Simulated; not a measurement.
# SiNi3: field gradients as cell or settings change, part 2 of 4

More tests of how the quadrupolar parameters of SiNi3 respond to changes of cell, atoms or settings. The cell is an entry of the Crystallography Open Database (COD). Its positions were relaxed in an earlier run. Planned: ions relaxed at fixed cell; functional r2SCAN at the relaxed positions; a check of shift with lower_state_search; z stretched by -3 %, ions relaxed.

DFT, PBE, plane-wave PAW, default files, scalar-relativistic, frozen cores, as far as a step names no other. Earlier steps stand in the parts before.

### 3 Functional r2SCAN at the relaxed positions

input.yaml

```yaml
crystal:
  lattice:
    - [3.5511, 0.0, 0.0]
    - [0.0, 3.5511, 0.0]
    - [0.0, 0.0, 3.5511]
  atoms:
    - { symbol: Si, position: [0.0, 0.0, 0.0] }
    - { symbol: Ni, position: [0.0, 0.5, 0.5], spin: 1.5 }
    - { symbol: Ni, position: [0.5, 0.0, 0.5], spin: 1.5 }
    - { symbol: Ni, position: [0.5, 0.5, 0.0], spin: 1.5 }
magnetization:
  spin_polarized: true
kpoints:
  mp_grid: { grid: [13, 13, 13] }
scf:
  occupations: { method: fermi_dirac, width: 0.05 }
hamiltonian:
  xc: r2scan
  pseudopotentials: { kind: paw, frozen_core: stored }
output:
  forces: true
  stress: true
  populations: true
  efg: { quadrupole_moments_barn: { Ni: 0.162 } }
  write_density: true
  write_potential: true
  elf: true
  volumetric_format: npy
```

On the command line:

```
$ dft run input.yaml --threads 1 --pin off --max-ram 3072MiB --backend cpu --events-out ev --progress --plain --runs-dir out
```

Standard output:

```text
Warning: RAYON_NUM_THREADS=1 ignored (pool sized by the plan → 1); use --threads N
Engine: dft, x86_64-unknown-linux-gnu
Pseudopotentials: kind: paw
Pseudopotential: Si, paw, valence charge 4, recommended cutoff 500 eV (meta_gga), Si.paw
Pseudopotential: Ni, paw, valence charge 18, recommended cutoff 500 eV (meta_gga), Ni.paw
Functional definition: r2SCAN
  parameter k0 = 0.174
  parameter k1 = 0.065
  parameter a1 = 4.9479
  exchange = r2scan_x(k0 = k0, k1 = k1, a1 = a1)
  correlation = r2scan_c
Crystal: 4 atoms, lattice volume = 44.780 Å³
Basis set: ecut = 500 eV, 1141 PW (Γ), exchange–correlation on 108×108×108 points (64 copies of the dense FFT grid, shifted against one another)
Bands: 38, of which v1, the nominal top of the filled ones, is band 29 counted from 1 (28 counted from 0)
Symmetry: 48 space group operations
Space group: Pm-3m (ITA 221), of the structure as read, at distance tolerance 3.6e-5 Å
Magnetic group: BNS 221.92 (UNI 1594), of the structure as read, at distance tolerance 3.6e-5 Å
k-points: 84 of 2197
Non-local potential: Si, projectors of the file, l = 0: 2, l = 1: 2, l = 2: 2
Non-local potential: Ni, projectors of the file, l = 0: 3, l = 1: 2, l = 2: 3, l = 3: 1
PAW form: soft (Blöchl's): semilocal exchange-correlation on the pseudo side does not see the compensation charge
PAW frozen core: Si, as the file was generated: the input asks for it (`frozen_core: stored`)
PAW frozen core: Ni, as the file was generated: the input asks for it (`frozen_core: stored`)
PAW one-centre angular grid: Si, 302 points (default); XC on 160 Gauss nodes
PAW one-centre angular grid: Ni, 590 points (default); XC on 160 Gauss nodes
Initial density: superposition of atomic densities (chi_scale 0.1, normalization cell)
Starting moments: Σ|m| = 4.5 μB on 3 of 4 sites
Initial wavefunctions: pseudopotential atomic-orbital guess
Functional: x = r2scan, c = r2scan; τ floored in thin density (d = 2e-4 eV/Å³)
iter 1 solved again at ethr=1.49e-3 eV; its pass at ethr=3.10e-3 eV (dr2=8.62e-1 eV) is discarded
SCF iter   1: F=—  HF=-18172.230861 eV  |F-HF|=—  |Δ(HF+E_count)|=         —  Δρ=5.56e-2 (↑5.56e-2 ↓3.75e-2)  dr2=6.98e-1  dr2_τ=2.58e-2  dr2_m=6.60e-1  M=2.780 μB ∫|m|=3.404 μB  β_m=0.78  ethr=1.49e-3  ⟨swp⟩=3.5  Hψ=36479  notcnv=0
Mixer restart at iter 1: flushing history
preconditioner: auto → Kerker (q_TF=auto, 2.848 Å⁻¹)  [metal: Δε(μ)=0.013 eV  Ē_g=9.609 eV  σ=0.050 eV  W_gap=0.06  n_scr=18 (ndim 8)  ℏωp=32.4 eV  f_vac=0.000  D(μ)=3.27/eV (n_scr^D=32)]
spin=Collinear: Kerker preconditioning applied to the charge; magnetization (m = ρ↑ − ρ↓) channel mixes plain (no charge-response kernel on spin).
SCF iter   2: F=—  HF=-18172.408045 eV  |F-HF|=—  |Δ(HF+E_count)|=   1.77e-1  Δρ=3.12e-2 (↑1.48e-2 ↓3.12e-2)  dr2=3.31e-1  dr2_τ=2.71e-3  dr2_m=1.15e-1  M=2.472 μB ∫|m|=3.266 μB  β_m=1.00  ethr=1.20e-3  ⟨swp⟩=4.9  Hψ=13654  notcnv=0  defer=20  κ⁻¹=1.0e0(r=1)
SCF iter   3: F=—  HF=-18173.615536 eV  |F-HF|=—  |Δ(HF+E_count)|=    1.21e0  Δρ=2.63e-2 (↑1.25e-2 ↓2.63e-2)  dr2=4.47e-1  dr2_τ=1.43e-3  dr2_m=3.74e-2  M=2.228 μB ∫|m|=3.111 μB  β_m=1.00  ethr=5.70e-4  ⟨swp⟩=2.1  Hψ=8889  notcnv=0  defer=354  κ⁻¹=1.5e-2(r=2)
SCF iter   4: F=—  HF=-18174.774252 eV  |F-HF|=—  |Δ(HF+E_count)|=    1.16e0  Δρ=1.92e-2 (↑9.87e-3 ↓1.92e-2)  dr2=3.44e-1  dr2_τ=8.61e-4  dr2_m=1.76e-2  M=2.028 μB ∫|m|=2.892 μB  β_m=1.00  ethr=5.70e-4  ⟨swp⟩=3.1  Hψ=10526  notcnv=0  defer=353  κ⁻¹=7.3e-3(r=3)
SCF iter   5: F=—  HF=-18176.237221 eV  |F-HF|=—  |Δ(HF+E_count)|=    1.46e0  Δρ=1.19e-2 (↑6.51e-3 ↓1.19e-2)  dr2=1.43e-1  dr2_τ=2.16e-4  dr2_m=1.80e-2  M=1.515 μB ∫|m|=2.167 μB  β_m=1.00  ethr=5.70e-4  ⟨swp⟩=3.4  Hψ=14166  notcnv=0  defer=354  κ⁻¹=2.4e-3(r=4)
SCF iter   6: F=—  HF=-18176.936889 eV  |F-HF|=—  |Δ(HF+E_count)|=         —  Δρ=6.77e-2 (↑5.76e-2 ↓6.77e-2)  dr2=1.52e-1  dr2_τ=7.04e-3  dr2_m=1.57e0  M=0.192 μB ∫|m|=0.604 μB  β_m=1.00  ethr=2.46e-4  ⟨swp⟩=2.9  Hψ=10568  notcnv=0  defer=348
Mixer restart at iter 6: flushing history
SCF iter   7: F=—  HF=-18176.515819 eV  |F-HF|=—  |Δ(HF+E_count)|=   4.21e-1  Δρ=1.28e-2 (↑1.28e-2 ↓3.08e-3)  dr2=4.63e-2  dr2_τ=1.89e-4  dr2_m=1.08e-2  M=0.215 μB ∫|m|=0.435 μB  β_m=1.00  ethr=8.62e-5  ⟨swp⟩=3.0  Hψ=13847  notcnv=0  defer=346
SCF iter   8: F=—  HF=-18176.513724 eV  |F-HF|=—  |Δ(HF+E_count)|=   2.10e-3  Δρ=4.61e-3 (↑4.61e-3 ↓1.59e-3)  dr2=7.65e-3  dr2_τ=1.22e-4  dr2_m=1.33e-3  M=0.208 μB ∫|m|=0.386 μB  β_m=1.00  ethr=7.99e-5  ⟨swp⟩=2.6  Hψ=11250  notcnv=0  defer=340  κ⁻¹=1.0e0(r=1)
SCF iter   9: F=—  HF=-18176.518006 eV  |F-HF|=—  |Δ(HF+E_count)|=   4.28e-3  Δρ=2.56e-3 (↑2.56e-3 ↓1.50e-3)  dr2=3.97e-3  dr2_τ=7.33e-6  dr2_m=1.75e-4  M=0.196 μB ∫|m|=0.347 μB  β_m=1.00  ethr=1.32e-5  ⟨swp⟩=2.0  Hψ=8588  notcnv=0  defer=340  κ⁻¹=2.6e-2(r=2)
SCF iter  10: F=—  HF=-18176.523183 eV  |F-HF|=—  |Δ(HF+E_count)|=   5.18e-3  Δρ=9.86e-4 (↑9.86e-4 ↓6.97e-4)  dr2=9.06e-4  dr2_τ=3.57e-6  dr2_m=2.53e-5  M=0.176 μB ∫|m|=0.301 μB  β_m=1.00  ethr=6.85e-6  ⟨swp⟩=2.2  Hψ=10661  notcnv=0  defer=340  κ⁻¹=7.8e-3(r=3)
SCF iter  11: F=—  HF=-18176.525369 eV  |F-HF|=—  |Δ(HF+E_count)|=   2.19e-3  Δρ=4.85e-4 (↑4.85e-4 ↓3.72e-4)  dr2=1.77e-4  dr2_τ=9.60e-7  dr2_m=1.97e-5  M=0.160 μB ∫|m|=0.268 μB  β_m=1.00  ethr=1.56e-6  ⟨swp⟩=2.3  Hψ=10505  notcnv=0  defer=340  κ⁻¹=5.1e-4(r=4)
SCF iter  12: F=—  HF=-18176.526024 eV  |F-HF|=—  |Δ(HF+E_count)|=   6.55e-4  Δρ=4.83e-4 (↑2.41e-4 ↓4.83e-4)  dr2=8.07e-5  dr2_τ=4.04e-7  dr2_m=1.24e-5  M=0.151 μB ∫|m|=0.249 μB  β_m=1.00  ethr=3.05e-7  ⟨swp⟩=2.0  Hψ=11280  notcnv=0  defer=340  κ⁻¹=1.3e-4(r=5)
SCF iter  13: F=—  HF=-18176.526268 eV  |F-HF|=—  |Δ(HF+E_count)|=   2.44e-4  Δρ=4.12e-4 (↑1.24e-4 ↓4.12e-4)  dr2=4.92e-5  dr2_τ=1.40e-7  dr2_m=1.39e-5  M=0.144 μB ∫|m|=0.237 μB  β_m=1.00  ethr=1.39e-7  ⟨swp⟩=2.0  Hψ=10238  notcnv=0  defer=340  κ⁻¹=7.5e-5(r=6)
SCF iter  14: F=—  HF=-18176.526350 eV  |F-HF|=—  |Δ(HF+E_count)|=   8.26e-5  Δρ=1.42e-4 (↑8.33e-5 ↓1.42e-4)  dr2=1.21e-5  dr2_τ=3.93e-8  dr2_m=1.02e-6  M=0.136 μB ∫|m|=0.221 μB  β_m=1.00  ethr=8.48e-8  ⟨swp⟩=2.0  Hψ=9746  notcnv=0  defer=340  κ⁻¹=3.2e-5(r=7)
SCF iter  15: F=—  HF=-18176.526392 eV  |F-HF|=—  |Δ(HF+E_count)|=   4.18e-5  Δρ=5.14e-5 (↑5.14e-5 ↓2.83e-5)  dr2=6.37e-7  dr2_τ=5.08e-9  dr2_m=4.34e-7  M=0.132 μB ∫|m|=0.215 μB  β_m=1.00  ethr=2.09e-8  ⟨swp⟩=2.1  Hψ=10792  notcnv=0  defer=340  κ⁻¹=6.3e-6(r=8)
SCF iter  16: F=—  HF=-18176.526412 eV  |F-HF|=—  |Δ(HF+E_count)|=   1.93e-5  Δρ=8.12e-5 (↑8.12e-5 ↓1.89e-5)  dr2=1.75e-6  dr2_τ=3.62e-9  dr2_m=7.23e-7  M=0.131 μB ∫|m|=0.212 μB  β_m=1.00  ethr=1.10e-9  ⟨swp⟩=2.7  Hψ=11696  notcnv=0  defer=340  κ⁻¹=2.2e-5(r=8)
SCF iter  17: F=—  HF=-18176.526416 eV  |F-HF|=—  |Δ(HF+E_count)|=   4.55e-6  Δρ=7.48e-5 (↑7.48e-5 ↓1.91e-5)  dr2=1.99e-6  dr2_τ=3.47e-9  dr2_m=4.41e-7  M=0.129 μB ∫|m|=0.210 μB  β_m=1.00  ethr=1.10e-9  ⟨swp⟩=2.0  Hψ=10400  notcnv=0  defer=340  κ⁻¹=4.8e-6(r=8)
SCF iter  18: F=—  HF=-18176.526420 eV  |F-HF|=—  |Δ(HF+E_count)|=   3.97e-6  Δρ=2.26e-5 (↑1.58e-5 ↓2.26e-5)  dr2=1.60e-8  dr2_τ=3.71e-10  dr2_m=1.42e-7  M=0.127 μB ∫|m|=0.206 μB  β_m=1.00  ethr=1.10e-9  ⟨swp⟩=2.2  Hψ=11419  notcnv=0  defer=340  κ⁻¹=1.1e-6(r=8)
SCF iter  19: F=—  HF=-18176.526421 eV  |F-HF|=—  |Δ(HF+E_count)|=   5.02e-7  Δρ=2.19e-5 (↑2.19e-5 ↓9.85e-6)  dr2=6.01e-8  dr2_τ=3.28e-10  dr2_m=9.44e-8  M=0.127 μB ∫|m|=0.205 μB  β_m=1.00  ethr=2.76e-11  ⟨swp⟩=2.3  Hψ=11362  notcnv=0  defer=340  κ⁻¹=3.5e-6(r=8)
SCF iter  20: F=—  HF=-18176.526422 eV  |F-HF|=—  |Δ(HF+E_count)|=   1.07e-6  Δρ=1.49e-5 (↑1.49e-5 ↓5.67e-6)  dr2=2.80e-8  dr2_τ=1.17e-10  dr2_m=4.19e-8  M=0.126 μB ∫|m|=0.204 μB  β_m=1.00  ethr=2.76e-11  ⟨swp⟩=3.1  Hψ=12728  notcnv=0  defer=340  κ⁻¹=6.8e-6(r=8)
SCF iter  21: F=—  HF=-18176.526422 eV  |F-HF|=—  |Δ(HF+E_count)|=   7.63e-7  Δρ=9.76e-6 (↑9.76e-6 ↓2.51e-6)  dr2=1.40e-8  dr2_τ=5.42e-11  dr2_m=1.49e-8  M=0.125 μB ∫|m|=0.202 μB  β_m=1.00  ethr=2.76e-11  ⟨swp⟩=3.0  Hψ=12703  notcnv=0  defer=340  κ⁻¹=3.1e-6(r=8)
SCF iter  22: F=—  HF=-18176.526423 eV  |F-HF|=—  |Δ(HF+E_count)|=   4.11e-7  Δρ=2.21e-6 (↑2.13e-6 ↓2.21e-6)  dr2=7.67e-10  dr2_τ=1.39e-11  dr2_m=1.55e-9  M=0.124 μB ∫|m|=0.200 μB  β_m=1.00  ethr=2.42e-11  ⟨swp⟩=3.0  Hψ=13764  notcnv=0  defer=340  κ⁻¹=2.8e-6(r=8)
SCF iter  23: F=—  HF=-18176.526423 eV  |F-HF|=—  |Δ(HF+E_count)|=   4.51e-8  Δρ=2.47e-6 (↑6.60e-7 ↓2.47e-6)  dr2=1.24e-9  dr2_τ=3.14e-12  dr2_m=5.75e-10  M=0.124 μB ∫|m|=0.200 μB  β_m=1.00  ethr=1.32e-12  ⟨swp⟩=3.2  Hψ=16239  notcnv=0  defer=340  κ⁻¹=7.2e-6(r=8)
SCF iter  24: F=—  HF=-18176.526423 eV  |F-HF|=—  |Δ(HF+E_count)|=   3.32e-9  Δρ=2.03e-6 (↑4.33e-7 ↓2.03e-6)  dr2=9.68e-10  dr2_τ=5.35e-12  dr2_m=5.10e-10  M=0.124 μB ∫|m|=0.200 μB  β_m=1.00  ethr=1.32e-12  ⟨swp⟩=11.4  Hψ=47632  notcnv=0  κ⁻¹=3.3e-6(r=8)
SCF iter  25: F=—  HF=-18176.526423 eV  |F-HF|=—  |Δ(HF+E_count)|=   9.47e-9  Δρ=4.91e-7 (↑4.55e-7 ↓4.91e-7)  dr2=1.97e-11  dr2_τ=9.17e-13  dr2_m=7.40e-11  M=0.124 μB ∫|m|=0.200 μB  β_m=1.00  ethr=1.32e-12  ⟨swp⟩=7.4  Hψ=36734  notcnv=0  κ⁻¹=9.3e-7(r=8)
SCF iter  26: F=-18176.526423 eV  HF=-18176.526423 eV  |F-HF|=8.00e-11  |Δ(HF+E_count)|=  7.06e-10  Δρ=3.85e-7 (↑1.35e-7 ↓3.85e-7)  dr2=4.56e-11  dr2_τ=1.45e-13  dr2_m=1.85e-11  M=0.124 μB ∫|m|=0.200 μB  ethr=1.00e-12  ⟨swp⟩=6.8  Hψ=33496  notcnv=0
SCF 1 converged in 26 iterations: F = -18176.526423 eV  dr2 = 4.56e-11
this state was not tested for a lower state beside it, because the mixer in use, unlike msr1, does not test its closes by its own steps (another_mixer; see scf.mixing.algorithm and scf.lower_state_search)
SCF converged after 26 iterations
Magnetization: 0.1238 μB (29.0619 up, 28.9381 down)
Absolute magnetization: 0.1996 μB (∫|ρ↑−ρ↓|, with the PAW one-centre terms)
Spin contamination: 0.0016 ħ² per cell (⟨S²⟩ above its minimum at these occupations)
Per-site moments (μB) at R_I (Å): [(-0.0066488628356033645, 1.035790342402014), (0.05134561935580597, 1.035790342402014), (0.05134561935580668, 1.035790342402014), (0.05134561935580619, 1.035790342402014)]
Free energy (F): -18176.526423 eV
Harris-Foulkes:  -18176.526423 eV  (|F-HF|=8.00e-11)
Internal energy: -18176.509578 eV  (E = F + TS)
E sigma→0 (E₀):  -18176.518000 eV
Entropy (-TS):   -0.016845 eV (-4.211 meV/atom)
Fermi energy:    16.525634 eV
--- Per-component energies (eV) ---
  E_band       = -962.102807
  E_kinetic    = 891.355772
  E_local      = -11826.336890  (includes V_loc(G=0)·N_el)
  E_nonlocal   = 1946.766421
  E_hartree    = 5046.783740
  E_xc         = -288.927192
  E_vxc        = -402.932821  (∫ρ·V_xc dr)
  E_paw        = -5456.396943  (= ΣΔE_a)
  E_vpaw       = -1692.894411  (= ΣTr[D̂ρ^β])
  E_aug_tail   = 0.000645  (compensation charges beyond the density's cutoff)
  E_vtau       = 28.370072  (kinetic-family band-sum trace: ∫τ·v_τ [+ j·A + Jᵃ·Aᵃ] dr)
  E_ewald      = -8489.755131
  E_smearing   = -0.016845  (= −TS)
  E_closure    = 0.000000  (closes the sum)
  Σ components = -18176.526423   (vs F -18176.526423, Δ=0.00e0)
--- Forces (eV/Å), atoms counted from 1 ---
  atom   1  Si    -0.00000000    -0.00000000    -0.00000000
  atom   2  Ni     0.00000000    -0.00000000     0.00000000
  atom   3  Ni     0.00000000    -0.00000000     0.00000000
  atom   4  Ni     0.00000000    -0.00000000     0.00000000
  max |Σ_I F_I| component: 2.16e-28 eV/Å
--- Stress (GPa, compression-positive) ---
      -14.959159       0.000000       0.000000
       -0.000000     -14.959159       0.000000
        0.000000       0.000000     -14.959159
  P = ⅓ Tr σ = -14.9592 GPa (-149.592 kbar)
--- PAW observables at the nuclei: V_zz in 10²¹ V/m², potentials from the cell's mean, atoms counted from 1 ---
  atom   1  Si V_zz =    -0.000000   η = 0.0000   by run symmetry: forbidden
            electrostatic potential = -1366.192613 V   contact ρ = 12788.344523 e/Å³   contact ρ_s (e/Å³): all electrons -0.025698, valence -0.024200
  atom   2  Ni V_zz =    -4.357487   η = 0.0000   by run symmetry: allowed   C_q = -17.0689 MHz
            electrostatic potential = -3575.342954 V   contact ρ = 130278.586616 e/Å³   contact ρ_s (e/Å³): all electrons -0.170026, valence -0.008174
  atom   3  Ni V_zz =    -4.357487   η = 0.0000   by run symmetry: allowed   C_q = -17.0689 MHz
            electrostatic potential = -3575.342954 V   contact ρ = 130278.586616 e/Å³   contact ρ_s (e/Å³): all electrons -0.170026, valence -0.008174
  atom   4  Ni V_zz =    -4.357487   η = 0.0000   by run symmetry: allowed   C_q = -17.0689 MHz
            electrostatic potential = -3575.342954 V   contact ρ = 130278.586616 e/Å³   contact ρ_s (e/Å³): all electrons -0.170026, valence -0.008174
--- Band table (eV; the first three rows and the last of 168) ---
  k-point 0 ↑: bands = ["-90.2900", "-90.2591", "-90.2591", "-49.2773", "-49.2773", "-49.2773", "-49.2242", "-49.2242", "-49.2242", "-49.0932", "-49.0932", "-49.0932", "4.2649", "11.6155", "12.4829", "12.4829", "12.9952", "12.9952", "12.9952", "14.9585", "14.9585", "14.9585", "15.5353", "15.5353", "15.5353", "15.7902", "15.7902", "16.1293", "16.4721", "16.4721", "16.4721", "21.3581", "22.8454", "22.8454", "27.3298", "27.3298", "27.3298", "30.7203"]
  k-point 1 ↑: bands = ["-90.2896", "-90.2595", "-90.2591", "-49.2763", "-49.2763", "-49.2759", "-49.2245", "-49.2245", "-49.2242", "-49.0948", "-49.0939", "-49.0939", "4.3355", "11.6287", "12.3722", "12.5316", "12.9864", "12.9864", "13.0153", "14.7914", "14.7914", "14.9369", "15.3015", "15.6392", "15.6392", "15.7914", "15.8093", "16.1021", "16.4722", "16.6034", "16.6034", "21.5346", "22.8335", "23.0845", "27.0815", "27.0815", "27.1341", "29.8323"]
  k-point 2 ↑: bands = ["-90.2885", "-90.2607", "-90.2591", "-49.2734", "-49.2734", "-49.2719", "-49.2254", "-49.2254", "-49.2245", "-49.0995", "-49.0959", "-49.0959", "4.5448", "11.5503", "12.1267", "12.6731", "12.9570", "12.9570", "13.0737", "14.5437", "14.5437", "14.8742", "14.9206", "15.6768", "15.6768", "15.7524", "15.7926", "16.0228", "16.4724", "17.0253", "17.0253", "21.7698", "22.7983", "23.8627", "26.2791", "26.2791", "26.7191", "29.5844"]
  k-point 83 ↓: bands = ["-90.1804", "-90.1799", "-90.1799", "-49.2190", "-49.2188", "-49.2188", "-49.1347", "-49.1000", "-49.1000", "-49.0998", "-48.9587", "-48.9587", "8.1687", "11.9162", "12.1973", "12.1973", "12.7463", "12.7463", "12.9182", "14.3821", "14.3821", "14.4074", "14.9935", "15.0384", "15.0384", "15.3133", "15.3133", "15.9589", "16.3512", "16.3617", "16.3617", "17.7997", "20.5786", "20.5786", "20.8417", "32.6613", "32.6613", "33.7543"]
--- Löwdin populations: 4 sites ---
  site symbol       q [e]    m [muB]
     0     Si      4.4213    -0.0146
     1     Ni     17.6305     0.0504
     2     Ni     17.6305     0.0504
     3     Ni     17.6305     0.0504
  spilling = 0.011848 (of n_electrons = 58.000000)
```

Wall time 3.7 min (1 thread of Intel Xeon at 2.50GHz (Skylake/Cascade Lake), shared host); peak memory 0.68 GiB.

The run ends with no gap over 0.1 eV on the mesh, largest force 0.000 eV/Å, pressure -15.0 GPa, net moment 0.12 μB.

Against step 2 (V_zz in 10²¹ V/m²):

```
site    atoms  V_zz, PBE, rigid cores  V_zz, r2SCAN, rigid cores  η, PBE, rigid cores  η, r2SCAN, rigid cores
  Si        1                    0.00                       0.00                    –                       –
  Ni  2, 3, 4                   -4.28                      -4.36                 0.00                    0.00
```

The sizes of the gradients above 0.15 moved by 1.9 % at Ni (-4.276 to -4.357). The cutoff follows the datasets, from 420 to 500 eV. With rigid cores the core electrons don't respond to the crystal's field.

Density in a lattice plane of the grid's cell (edges 3.55 and 3.55 Å, at 0.000 of the third edge), which holds Si and Ni.

Values in e/Å³, 12 rows by 12 columns:
```
 0.12  0.20  0.35  0.35  0.27  0.21  0.20  0.21  0.27  0.35  0.35  0.20
 0.30  0.35  0.39  0.35  0.29  0.26  0.24  0.26  0.29  0.35  0.39  0.35
 0.34  0.35  0.35  0.35  0.40  0.59  0.75  0.59  0.40  0.35  0.35  0.35
 0.26  0.27  0.29  0.40  0.85  2.63  4.27  2.63  0.85  0.40  0.29  0.27
 0.21  0.21  0.26  0.59  2.63 14.72 29.10 14.72  2.63  0.59  0.26  0.21
 0.20  0.20  0.24  0.75  4.27 29.10 60.69 29.10  4.27  0.75  0.24  0.20
 0.21  0.21  0.26  0.59  2.63 14.72 29.10 14.72  2.63  0.59  0.26  0.21
 0.26  0.27  0.29  0.40  0.85  2.63  4.27  2.63  0.85  0.40  0.29  0.27
 0.34  0.35  0.35  0.35  0.40  0.59  0.75  0.59  0.40  0.35  0.35  0.35
 0.30  0.35  0.39  0.35  0.29  0.26  0.24  0.26  0.29  0.35  0.39  0.35
 0.12  0.20  0.35  0.35  0.27  0.21  0.20  0.21  0.27  0.35  0.35  0.20
 0.03  0.12  0.30  0.34  0.26  0.21  0.20  0.21  0.26  0.34  0.30  0.12
```
Columns run along the first of these edges and rows up along the second, over one cell in 12 and 12 even steps from the bottom left corner. Atoms in the plane (fractional): Si at (0.00, 0.00), Ni at (0.50, 0.50).

ELF in the same plane.

Values, 12 rows by 12 columns:
```
0.30 0.27 0.46 0.58 0.46 0.28 0.21 0.28 0.46 0.58 0.46 0.27
0.35 0.46 0.63 0.58 0.39 0.23 0.17 0.23 0.39 0.58 0.63 0.46
0.55 0.58 0.58 0.42 0.23 0.19 0.19 0.19 0.23 0.42 0.58 0.58
0.47 0.46 0.39 0.23 0.21 0.27 0.32 0.27 0.21 0.23 0.39 0.46
0.29 0.28 0.23 0.19 0.27 0.43 0.55 0.43 0.27 0.19 0.23 0.28
0.21 0.21 0.17 0.19 0.32 0.55 0.73 0.55 0.32 0.19 0.17 0.21
0.29 0.28 0.23 0.19 0.27 0.43 0.55 0.43 0.27 0.19 0.23 0.28
0.47 0.46 0.39 0.23 0.21 0.27 0.32 0.27 0.21 0.23 0.39 0.46
0.55 0.58 0.58 0.42 0.23 0.19 0.19 0.19 0.23 0.42 0.58 0.58
0.35 0.46 0.63 0.58 0.39 0.23 0.17 0.23 0.39 0.58 0.63 0.46
0.30 0.27 0.46 0.58 0.46 0.28 0.21 0.28 0.46 0.58 0.46 0.27
0.66 0.30 0.35 0.55 0.47 0.29 0.21 0.29 0.47 0.55 0.35 0.30
```
Columns run along the first of these edges and rows up along the second, over one cell in 12 and 12 even steps from the bottom left corner. Atoms in the plane (fractional): Si at (0.00, 0.00), Ni at (0.50, 0.50).

Both are smooth fields of the valence electrons: close to the nuclei they are not physical.

Spin density (up less down) in a lattice plane of the grid's cell (edges 3.55 and 3.55 Å, at 0.000 of the third edge), which holds Si and Ni.

Values in e/Å³, 12 rows by 12 columns:
```
0.00 0.00 0.00 0.00 0.00 0.00 0.00 0.00 0.00 0.00 0.00 0.00
0.00 0.00 0.00 0.00 0.00 0.00 0.00 0.00 0.00 0.00 0.00 0.00
0.00 0.00 0.00 0.00 0.00 0.00 0.00 0.00 0.00 0.00 0.00 0.00
0.00 0.00 0.00 0.00 0.00 0.00 0.00 0.00 0.00 0.00 0.00 0.00
0.00 0.00 0.00 0.00 0.00 0.03 0.09 0.03 0.00 0.00 0.00 0.00
0.00 0.00 0.00 0.00 0.00 0.09 0.24 0.09 0.00 0.00 0.00 0.00
0.00 0.00 0.00 0.00 0.00 0.03 0.09 0.03 0.00 0.00 0.00 0.00
0.00 0.00 0.00 0.00 0.00 0.00 0.00 0.00 0.00 0.00 0.00 0.00
0.00 0.00 0.00 0.00 0.00 0.00 0.00 0.00 0.00 0.00 0.00 0.00
0.00 0.00 0.00 0.00 0.00 0.00 0.00 0.00 0.00 0.00 0.00 0.00
0.00 0.00 0.00 0.00 0.00 0.00 0.00 0.00 0.00 0.00 0.00 0.00
0.00 0.00 0.00 0.00 0.00 0.00 0.00 0.00 0.00 0.00 0.00 0.00
```
Columns run along the first of these edges and rows up along the second, over one cell in 12 and 12 even steps from the bottom left corner. Atoms in the plane (fractional): Si at (0.00, 0.00), Ni at (0.50, 0.50).

Maxima of ELF outside the ion cores: 0.67 on the Si–Ni line, 0.9 Å from Si.

(Part 2 of 4 ends here.)
